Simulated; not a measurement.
# C4H12AuPS: one molecule under many settings

How do the results and run time of C4H12AuPS respond when the settings are drawn wide?

Program: an electronic-structure code, Gaussian basis. Level of theory: the settings change from run to run. These are calculated values, not measurements.

**1. The geometry**

The geometry comes from an earlier relaxation with PBE0-D4 in a triple-zeta def2 set; it is a stationary point, not always the lowest conformer. Au takes a core potential in def2 sets; no spin-orbit term is included.

SMILES `C[S][Au-][P+](C)(C)C`, 19 atoms, charge 0, spin multiplicity 1.

Atoms are counted from 1 here; the program's logs count them from 0.

Bond lengths: C1–S2 1.819 Å, C1–H8 1.090 Å, C1–H9 1.090 Å, C1–H10 1.091 Å, S2–Au3 2.292 Å, Au3–P4 2.266 Å, P4–C5 1.817 Å, P4–C6 1.817 Å, P4–C7 1.817 Å, C5–H11 1.091 Å, C5–H12 1.093 Å, C5–H13 1.091 Å, C6–H14 1.093 Å, C6–H15 1.091 Å, C6–H16 1.091 Å, C7–H17 1.091 Å, C7–H18 1.091 Å, C7–H19 1.093 Å. Angles: S2–C1–H8 111.8°, S2–C1–H9 111.8°, S2–C1–H10 106.9°, H8–C1–H9 109.4°, H8–C1–H10 108.4°, H9–C1–H10 108.4°, C1–S2–Au3 104.4°, S2–Au3–P4 177.5°, Au3–P4–C5 115.2°, Au3–P4–C6 114.2°, Au3–P4–C7 115.4°, C5–P4–C6 103.6°, C5–P4–C7 103.4°, C6–P4–C7 103.5°, P4–C5–H11 109.3°, P4–C5–H12 111.2°, P4–C5–H13 109.4°, H11–C5–H12 109.5° and more.

**2. PBE/def2-TZVPP**

Set apart from the defaults: coordinates scaled by 0.96, density fitting with def2-universal-jkfit.

Input file in.yaml:

```yaml
crystal:
  periodic: [false, false, false]
  atoms:
    - {symbol: C, position_ang: [3.933419, -0.448505, 1.387759]}
    - {symbol: S, position_ang: [2.661032, -1.601742, 1.704449]}
    - {symbol: Au, position_ang: [0.893101, -0.756953, 0.703219]}
    - {symbol: P, position_ang: [-0.903727, 0.004116, -0.258005]}
    - {symbol: C, position_ang: [-0.730751, 0.403603, -1.947192]}
    - {symbol: C, position_ang: [-2.250431, -1.103679, -0.235892]}
    - {symbol: C, position_ang: [-1.564074, 1.462442, 0.435290]}
    - {symbol: H, position_ang: [4.123210, -0.351002, 0.363464]}
    - {symbol: H, position_ang: [3.714749, 0.491648, 1.791486]}
    - {symbol: H, position_ang: [4.799141, -0.814046, 1.851081]}
    - {symbol: H, position_ang: [-0.425146, -0.448321, -2.473952]}
    - {symbol: H, position_ang: [-1.632988, 0.757977, -2.348289]}
    - {symbol: H, position_ang: [0.009334, 1.136556, -2.056568]}
    - {symbol: H, position_ang: [-3.089243, -0.689752, -0.710696]}
    - {symbol: H, position_ang: [-1.977361, -1.990539, -0.721249]}
    - {symbol: H, position_ang: [-2.491610, -1.336332, 0.756295]}
    - {symbol: H, position_ang: [-0.846697, 2.224059, 0.388420]}
    - {symbol: H, position_ang: [-1.792281, 1.292808, 1.443180]}
    - {symbol: H, position_ang: [-2.429658, 1.767671, -0.072801]}
basis:
  gaussian: {orbitals: def2-TZVPP, fitting: {mean_field: def2-universal-jkfit}}
hamiltonian: {xc: {name: PBE}}
```

Run with:

```sh
$ dft run in.yaml --threads 4 --pin off --events-out ev --progress --plain --max-ram 66560MiB --backend cuda --devices 0, --max-vram 37GiB
```

What it wrote:

```text
Functional definition: PBE
  name "PBE"
  cite "Perdew, Burke & Ernzerhof, Phys. Rev. Lett. 77, 3865 (1996) doi:10.1103/PhysRevLett.77.3865"
  parent pbe
  parameter kappa = 0.804
  parameter beta = 0.06672455060314922
  exchange = pbe_x(kappa = kappa, mu = beta*pi^2/3)
  correlation = pbe_c(beta = beta)
1019 factors; integrals over basis functions are off by at most 1.3e0 eV
mean field evaluation 1: about -28123.0415 eV, gradient 1.1e2 eV
mean field evaluation 2: about -28082.8932 eV, gradient 1.6e2 eV
mean field evaluation 4: about -28151.0013 eV, gradient 1.9e1 eV
mean field evaluation 8: about -28151.6605 eV, gradient 2.0e-1 eV
mean field evaluation 16: about -28151.6607 eV, gradient 4.1e-4 eV
mean field -28151.66066325 eV, -1034.5544474935 hartree, gradient 2.0e-5 eV, S^2 0.000000; 0 other end points of the search recorded, 0 dependent functions left out
reference -28151.66072495 eV, -1034.5544497608 hartree; 43, 43 occupied and 389, 389 virtual orbitals, 1019 factors
Total energy: -28151.66072495 eV, -1034.5544497608 hartree
```

Wall time 3.4 s (1 × H100 (card shared with other runs) with 4 threads of AMD EPYC 7R13, shared host); peak host memory 0.84 GiB.

**3. wB97X/ANO-RCC-VTZP**

Set apart from the defaults: multiplicity 3.

Input file in.yaml:

```yaml
crystal:
  periodic: [false, false, false]
  atoms:
    - {symbol: C, position_ang: [4.097312, -0.467192, 1.445582]}
    - {symbol: S, position_ang: [2.771909, -1.668482, 1.775468]}
    - {symbol: Au, position_ang: [0.930313, -0.788493, 0.732520]}
    - {symbol: P, position_ang: [-0.941383, 0.004287, -0.268755]}
    - {symbol: C, position_ang: [-0.761199, 0.420419, -2.028325]}
    - {symbol: C, position_ang: [-2.344199, -1.149666, -0.245720]}
    - {symbol: C, position_ang: [-1.629244, 1.523377, 0.453427]}
    - {symbol: H, position_ang: [4.295011, -0.365627, 0.378609]}
    - {symbol: H, position_ang: [3.869530, 0.512134, 1.866131]}
    - {symbol: H, position_ang: [4.999105, -0.847964, 1.928209]}
    - {symbol: H, position_ang: [-0.442861, -0.467001, -2.577033]}
    - {symbol: H, position_ang: [-1.701029, 0.789560, -2.446134]}
    - {symbol: H, position_ang: [0.009723, 1.183913, -2.142258]}
    - {symbol: H, position_ang: [-3.217961, -0.718492, -0.740308]}
    - {symbol: H, position_ang: [-2.059751, -2.073478, -0.751301]}
    - {symbol: H, position_ang: [-2.595427, -1.392012, 0.787808]}
    - {symbol: H, position_ang: [-0.881976, 2.316728, 0.404604]}
    - {symbol: H, position_ang: [-1.866959, 1.346675, 1.503312]}
    - {symbol: H, position_ang: [-2.530894, 1.841324, -0.075834]}
basis:
  gaussian: {orbitals: ANO-RCC-VTZP}
magnetization: {spin_polarized: true, initial_magnetization: 2}
hamiltonian: {xc: {name: wB97X}}
```

Same command.

What it wrote, shortened:

```text
Functional definition: wB97X
  name "wB97X"
  cite "Chai & Head-Gordon, J. Chem. Phys. 128, 084106 (2008) doi:10.1063/1.2834918"
  cite "Becke, J. Chem. Phys. 107, 8554 (1997) doi:10.1063/1.475007"
[...]
  # The coefficients of nought are those of the uniform gas.
[...]
      + exact_x_lr(omega)
[...]
      + integral(e_c_pw_opposite_spin*poly(b97_u_opposite, 1, cos1, cos2, cos3, cos4))
3324 factors; their error is unknown
751 factors; integrals over basis functions are off by at most 8.5e-6 eV
[...]
mean field -542049.96996893 eV, -19919.9689816923 hartree, gradient 1.9e-5 eV, S^2 2.008596; 6 other end points of the search recorded, 0 dependent functions left out
reference -542049.96994583 eV, -19919.9689808434 hartree; 74, 72 occupied and 366, 368 virtual orbitals, 3324 factors
Total energy: -542049.96994583 eV, -19919.9689808434 hartree
Relativity: scalar
```

It took 49 s on 1 × H100 (card shared with other runs) with 4 threads of AMD EPYC 7R13, shared host; peak host memory 1.8 GiB.

⟨S²⟩ 2.009.

**4. r2SCAN/def2-TZVPP**

This run has multiplicity 3, atoms shaken by 0.15 Å, a point charge of 1.00 e beside it, rVV10 dispersion.

Input file in.yaml:

```yaml
crystal:
  periodic: [false, false, false]
  atoms:
    - {symbol: C, position_ang: [4.141287, -0.534046, 1.277733]}
    - {symbol: S, position_ang: [2.962842, -1.888484, 1.640483]}
    - {symbol: Au, position_ang: [0.894662, -0.664912, 1.008055]}
    - {symbol: P, position_ang: [-0.855026, -0.077777, -0.453018]}
    - {symbol: C, position_ang: [-0.913672, 0.294259, -2.077797]}
    - {symbol: C, position_ang: [-2.001245, -1.068749, -0.231878]}
    - {symbol: C, position_ang: [-1.719001, 1.697784, 0.475068]}
    - {symbol: H, position_ang: [4.533221, -0.451236, 0.523552]}
    - {symbol: H, position_ang: [3.984777, 0.357058, 1.653202]}
    - {symbol: H, position_ang: [5.105190, -0.898511, 1.925915]}
    - {symbol: H, position_ang: [-0.387606, -0.294254, -2.591737]}
    - {symbol: H, position_ang: [-1.680606, 0.516732, -2.927925]}
    - {symbol: H, position_ang: [-0.176894, 1.534291, -1.850399]}
    - {symbol: H, position_ang: [-3.056591, -0.795661, -0.690616]}
    - {symbol: H, position_ang: [-2.175223, -1.903288, -0.557819]}
    - {symbol: H, position_ang: [-2.629593, -1.475003, 0.579476]}
    - {symbol: H, position_ang: [-0.872336, 2.321213, 0.442535]}
    - {symbol: H, position_ang: [-2.033161, 1.393942, 1.594343]}
    - {symbol: H, position_ang: [-2.447594, 1.799660, -0.187425]}
basis:
  gaussian: {orbitals: def2-TZVPP, point_charges: [{charge: 1.00, position_ang: [7.753, 0.152, 0.058]}]}
magnetization: {spin_polarized: true, initial_magnetization: 2}
hamiltonian: {xc: {name: r2SCAN}, dispersion: rvv10}
output: {forces: true}
```

The command is unchanged.

What it wrote, shortened:

```text
Functional definition: r2SCAN+rVV10
  name "r2SCAN+rVV10"
  cite "Furness, Kaplan, Ning, Perdew & Sun, J. Phys. Chem. Lett. 11, 8208 (2020) doi:10.1021/acs.jpclett.0c02405"
  cite "Furness, Kaplan, Ning, Perdew & Sun, J. Phys. Chem. Lett. 11, 9248 (2020) doi:10.1021/acs.jpclett.0c03077"
  cite "Vydrov & Van Voorhis, J. Chem. Phys. 133, 244103 (2010) doi:10.1063/1.3521275"
  cite "Sabatini, Gorni & de Gironcoli, Phys. Rev. B 87, 041108(R) (2013) doi:10.1103/PhysRevB.87.041108"
  cite "Ning et al., Phys. Rev. B 106, 075422 (2022) doi:10.1103/PhysRevB.106.075422"
  parent "r2scan"
[...]
2372 factors; their error is unknown
[...]
mean field -28148.31576061 eV, -1034.4315245887 hartree, gradient 4.3e-5 eV, S^2 2.014850; 4 other end points of the search recorded, 0 dependent functions left out
[...]
Atom 9 at     5.105190    -0.898511     1.925915 Å, force    -1.798909     0.647650    -0.910737 eV/Å
Atom 10 at    -0.387606    -0.294254    -2.591737 Å, force     5.237966    -4.660602    -3.789583 eV/Å
Atom 11 at    -1.680606     0.516732    -2.927925 Å, force    -0.049278     0.303626     1.987438 eV/Å
Atom 12 at    -0.176894     1.534291    -1.850399 Å, force    -1.825753    -3.496049    -1.471475 eV/Å
Atom 13 at    -3.056591    -0.795661    -0.690616 Å, force     1.603277     1.130698     0.003625 eV/Å
Atom 14 at    -2.175223    -1.903288    -0.557819 Å, force     0.708269    -9.746466    -5.183981 eV/Å
Atom 15 at    -2.629593    -1.475003     0.579476 Å, force     1.345780     1.306767     2.159734 eV/Å
Atom 16 at    -0.872336     2.321213     0.442535 Å, force     0.597915     1.210000     0.023249 eV/Å
Atom 17 at    -2.033161     1.393942     1.594343 Å, force     0.716395     0.722483    -2.803773 eV/Å
Atom 18 at    -2.447594     1.799660    -0.187425 Å, force    -3.313305     0.964103    -2.682040 eV/Å
Dipole moment:    -1.264454     0.221539    -0.768349 e Å
```

It took 14 s on 1 × H100 (card shared with other runs) with 4 threads of AMD EPYC 7R13, shared host; peak host memory 1.2 GiB.

Largest force 16.487 eV/Å, dipole 7.19 D, ⟨S²⟩ 2.015.

**5. wB97/x2c-TZVPPall**

Set apart from the defaults: atoms shaken by 0.15 Å, relativity set to scalar, high accuracy, the search for lower states set to light.

Input file in.yaml:

```yaml
crystal:
  periodic: [false, false, false]
  atoms:
    - {symbol: C, position_ang: [4.233852, -0.533988, 1.566194]}
    - {symbol: S, position_ang: [2.732508, -1.770889, 1.922188]}
    - {symbol: Au, position_ang: [1.108749, -0.842066, 0.523027]}
    - {symbol: P, position_ang: [-0.980418, 0.053701, -0.174801]}
    - {symbol: C, position_ang: [-0.745215, 0.613482, -1.937000]}
    - {symbol: C, position_ang: [-2.347368, -1.177219, -0.303122]}
    - {symbol: C, position_ang: [-1.553119, 1.563093, 0.359404]}
    - {symbol: H, position_ang: [4.317230, -0.395046, 0.567195]}
    - {symbol: H, position_ang: [3.980776, 0.418130, 1.774447]}
    - {symbol: H, position_ang: [4.971814, -0.929289, 1.755993]}
    - {symbol: H, position_ang: [-0.372889, -0.576789, -2.628391]}
    - {symbol: H, position_ang: [-1.813035, 0.675853, -2.319607]}
    - {symbol: H, position_ang: [-0.101989, 1.252462, -1.916137]}
    - {symbol: H, position_ang: [-3.184762, -0.471518, -0.977233]}
    - {symbol: H, position_ang: [-2.142398, -1.938911, -0.661443]}
    - {symbol: H, position_ang: [-2.604566, -1.363566, 0.839365]}
    - {symbol: H, position_ang: [-0.900811, 2.375332, 0.387562]}
    - {symbol: H, position_ang: [-2.061874, 1.544630, 1.444168]}
    - {symbol: H, position_ang: [-2.557870, 1.828895, -0.424364]}
basis:
  gaussian: {orbitals: x2c-TZVPPall}
hamiltonian: {xc: {name: wB97}, pseudopotentials: {relativity: scalar}}
accuracy: high
scf: {lower_state_search: light}
output: {forces: true}
```

The command is unchanged.

What it wrote, shortened:

```text
Functional definition: wB97
  name "wB97"
  cite "Chai & Head-Gordon, J. Chem. Phys. 128, 084106 (2008) doi:10.1063/1.2834918"
  cite "Becke, J. Chem. Phys. 107, 8554 (1997) doi:10.1063/1.475007"
[...]
  # The coefficients of nought are those of the uniform gas.
[...]
      + integral(e_c_pw_opposite_spin*poly(b97_u_opposite, 1, cos1, cos2, cos3, cos4))
8210 factors; integrals over basis functions are off by at most 2.8e-7 eV
1335 factors; integrals over basis functions are off by at most 2.4e-9 eV
[...]
mean field -542079.10347484 eV, -19921.0396182871 hartree, gradient 8.1e-8 eV, S^2 0.000000; 0 other end points of the search recorded, 0 dependent functions left out
[...]
reference -542079.10347322 eV, -19921.0396182274 hartree; 73, 73 occupied and 400, 400 virtual orbitals, 8210 factors
Total energy: -542079.10347322 eV, -19921.0396182274 hartree
Relativity: scalar
[...]
Atom 9 at     4.971814    -0.929289     1.755993 Å, force    13.580400    -6.751834     4.945949 eV/Å
Atom 10 at    -0.372889    -0.576789    -2.628391 Å, force    -0.740932     4.170279     2.249722 eV/Å
Atom 11 at    -1.813035     0.675853    -2.319607 Å, force     1.584418     1.084955     0.050272 eV/Å
Atom 12 at    -0.101989     1.252462    -1.916137 Å, force     7.284364     7.911563    -0.793346 eV/Å
Atom 13 at    -3.184762    -0.471518    -0.977233 Å, force     1.905184    -2.651294     2.304663 eV/Å
Atom 14 at    -2.142398    -1.938911    -0.661443 Å, force     3.761058   -13.006952    -6.636761 eV/Å
Atom 15 at    -2.604566    -1.363566     0.839365 Å, force    -0.233566     0.460128    -2.518669 eV/Å
Atom 16 at    -0.900811     2.375332     0.387562 Å, force     1.393355     1.150950    -0.344048 eV/Å
Atom 17 at    -2.061874     1.544630     1.444168 Å, force     1.172680    -0.117928    -2.329582 eV/Å
Atom 18 at    -2.557870     1.828895    -0.424364 Å, force     3.037041    -0.466938     2.393961 eV/Å
Dipole moment:    -1.322585     0.871236    -0.749697 e Å
```

Run time: 22 s. Hardware: 1 × H100 (card shared with other runs) with 4 threads of AMD EPYC 7R13, shared host; peak host memory 2.4 GiB.

Largest force 18.787 eV/Å, dipole 8.42 D.

**6. RPA/def2-TZVP**

Input file in.yaml:

```yaml
crystal:
  periodic: [false, false, false]
  atoms:
    - {symbol: C, position_ang: [4.097312, -0.467192, 1.445582]}
    - {symbol: S, position_ang: [2.771909, -1.668482, 1.775468]}
    - {symbol: Au, position_ang: [0.930313, -0.788493, 0.732520]}
    - {symbol: P, position_ang: [-0.941383, 0.004287, -0.268755]}
    - {symbol: C, position_ang: [-0.761199, 0.420419, -2.028325]}
    - {symbol: C, position_ang: [-2.344199, -1.149666, -0.245720]}
    - {symbol: C, position_ang: [-1.629244, 1.523377, 0.453427]}
    - {symbol: H, position_ang: [4.295011, -0.365627, 0.378609]}
    - {symbol: H, position_ang: [3.869530, 0.512134, 1.866131]}
    - {symbol: H, position_ang: [4.999105, -0.847964, 1.928209]}
    - {symbol: H, position_ang: [-0.442861, -0.467001, -2.577033]}
    - {symbol: H, position_ang: [-1.701029, 0.789560, -2.446134]}
    - {symbol: H, position_ang: [0.009723, 1.183913, -2.142258]}
    - {symbol: H, position_ang: [-3.217961, -0.718492, -0.740308]}
    - {symbol: H, position_ang: [-2.059751, -2.073478, -0.751301]}
    - {symbol: H, position_ang: [-2.595427, -1.392012, 0.787808]}
    - {symbol: H, position_ang: [-0.881976, 2.316728, 0.404604]}
    - {symbol: H, position_ang: [-1.866959, 1.346675, 1.503312]}
    - {symbol: H, position_ang: [-2.530894, 1.841324, -0.075834]}
basis:
  gaussian: {orbitals: def2-TZVP}
hamiltonian: {xc: {name: HF}}
correlation: {method: rpa}
```

Launched as before.

What it wrote:

```text
Functional definition: HF
  name "HF"
  cite "Fock, Z. Phys. 61, 126 (1930) doi:10.1007/BF01340294"
  parent pbe
  exchange = exact_x
  correlation = 0
2184 factors; integrals over basis functions are off by at most 1.3e-3 eV
mean field evaluation 1: about -28067.3487 eV, gradient 4.3e1 eV
mean field evaluation 2: about -28067.9949 eV, gradient 4.3e1 eV
mean field evaluation 4: about -28073.1786 eV, gradient 6.5e0 eV
mean field evaluation 8: about -28073.3061 eV, gradient 5.6e-1 eV
mean field -28073.30723282 eV, -1031.6750120351 hartree, gradient 3.1e-6 eV, S^2 0.000000; 0 other end points of the search recorded, 0 dependent functions left out
14 core orbitals not correlated: weight in the atoms' cores, before any rotation towards them, 1.000 or more for the frozen orbitals, at most 0.000 for the correlated occupied ones
reference -28073.30723282 eV, -1031.6750120351 hartree; 29, 29 occupied and 267, 267 virtual orbitals, 2184 factors
Total energy: -28118.70263165 eV, -1033.3432621720 hartree
```

Run time: 3.9 s. Hardware: 1 × H100 (card shared with other runs) with 4 threads of AMD EPYC 7R13, shared host; peak host memory 1.4 GiB.

**7. B97M-V/def2-mTZVPP**

Options: charge +1, multiplicity 2, restricted open-shell orbitals.

in.yaml: that of step 6 with these lines changed.

```diff
@@ -23,4 +23,5 @@
 basis:
-  gaussian: {orbitals: def2-TZVP}
-hamiltonian: {xc: {name: HF}}
-correlation: {method: rpa}
+  gaussian: {orbitals: def2-mTZVPP}
+total_charge: 1
+magnetization: {spin_polarized: false, initial_magnetization: 1}
+hamiltonian: {xc: {name: B97M-V}}
```

Run with:

```sh
$ dft run in.yaml --threads 4 --pin off --events-out ev --progress --plain --max-ram 66560MiB --backend cpu
```

What it wrote, shortened:

```text
Functional definition: B97M-V
  name "B97M-V"
  cite "Mardirossian & Head-Gordon, J. Chem. Phys. 142, 074111 (2015) doi:10.1063/1.4907719"
  cite "Becke, J. Chem. Phys. 107, 8554 (1997) doi:10.1063/1.475007"
  cite "Vydrov & Van Voorhis, J. Chem. Phys. 133, 244103 (2010) doi:10.1063/1.3521275"
  # Of w^i u^j: cxij and so on, Table III.
[...]
  gx(w, u) = cx00 + cx01*u + cx02*u^2 + (cx10 + cx11*u)*w
  gss(w, u) = css00 + css02*u^2 + css10*w + (css32*w^3 + css42*w^4)*u^2
  gos(w, u) = cos00 + cos01*u + cos03*u^3 + cos10*w + cos32*w^3*u^2
[...]
      + integral(e_c_pw_mod_opposite_spin*gos(b97_w_opposite, b97_u_opposite)) + vv10(b, c)
2253 factors; their error is unknown
[...]
mean field -28153.35469704 eV, -1034.6167020872 hartree, gradient 2.1e-5 eV, S^2 0.750000; 6 other end points of the search recorded, 0 dependent functions left out
reference -28153.35477361 eV, -1034.6167049009 hartree; 43, 42 occupied and 183, 184 virtual orbitals, 2253 factors
Total energy: -28153.35477361 eV, -1034.6167049009 hartree
```

Wall time 32 s (4 threads of AMD EPYC 7R13, shared host); peak memory 0.92 GiB.

**8. SVWN5/def2-SVP**

This run has unrestricted orbitals, the search for lower states set to off.

in.yaml: that of step 7 with these lines changed.

```diff
@@ -23,5 +23,6 @@
 basis:
-  gaussian: {orbitals: def2-mTZVPP}
-total_charge: 1
-magnetization: {spin_polarized: false, initial_magnetization: 1}
-hamiltonian: {xc: {name: B97M-V}}
+  gaussian: {orbitals: def2-SVP}
+magnetization: {spin_polarized: true, initial_magnetization: 0}
+hamiltonian: {xc: {name: SVWN5}}
+scf: {lower_state_search: off}
+output: {forces: true}
```

The command is unchanged.

What it wrote, shortened:

```text
Functional definition: SVWN5
  name "SVWN5"
  cite "Dirac, Proc. Camb. Phil. Soc. 26, 376 (1930) doi:10.1017/S0305004100016108"
  cite "Slater, Phys. Rev. 81, 385 (1951) doi:10.1103/PhysRev.81.385"
  cite "Vosko, Wilk & Nusair, Can. J. Phys. 58, 1200 (1980) doi:10.1139/p80-159"
[...]
2060 factors; their error is unknown
[...]
mean field -28036.66226052 eV, -1030.3283341420 hartree, gradient 2.4e-6 eV, S^2 0.000000; 0 other end points of the search recorded, 0 dependent functions left out
[...]
reference -28036.66231128 eV, -1030.3283360074 hartree; 43, 43 occupied and 141, 141 virtual orbitals, 2060 factors
Total energy: -28036.66231128 eV, -1030.3283360074 hartree
Atom 0 at     4.097312    -0.467192     1.445582 Å, force    -0.535478    -0.374255     0.067305 eV/Å
Atom 1 at     2.771909    -1.668482     1.775468 Å, force    -0.182719    -0.004527    -0.048238 eV/Å
[...]
Atom 11 at    -1.701029     0.789560    -2.446134 Å, force    -0.554234     0.214366    -0.219001 eV/Å
Atom 12 at     0.009723     1.183913    -2.142258 Å, force     0.459610     0.431523    -0.054878 eV/Å
Atom 13 at    -3.217961    -0.718492    -0.740308 Å, force    -0.490452     0.271042    -0.289705 eV/Å
Atom 14 at    -2.059751    -2.073478    -0.751301 Å, force     0.183241    -0.536532    -0.285042 eV/Å
Atom 15 at    -2.595427    -1.392012     0.787808 Å, force    -0.127825    -0.142589     0.604523 eV/Å
Atom 16 at    -0.881976     2.316728     0.404604 Å, force     0.447530     0.446896    -0.019067 eV/Å
Atom 17 at    -1.866959     1.346675     1.503312 Å, force    -0.116298    -0.114342     0.612660 eV/Å
Atom 18 at    -2.530894     1.841324    -0.075834 Å, force    -0.519725     0.168625    -0.322705 eV/Å
Dipole moment:    -1.093694     0.705019    -0.729124 e Å
Checks for a lower state left out: stability, starts, cluster_reference, orbital_swaps, neighbouring_geometries, increment
```

Wall time 2 s (4 threads of AMD EPYC 7R13, shared host); peak memory 0.31 GiB.

Largest force 0.657 eV/Å, dipole 7.16 D, ⟨S²⟩ 0.000.

[end of part 1 of 2]
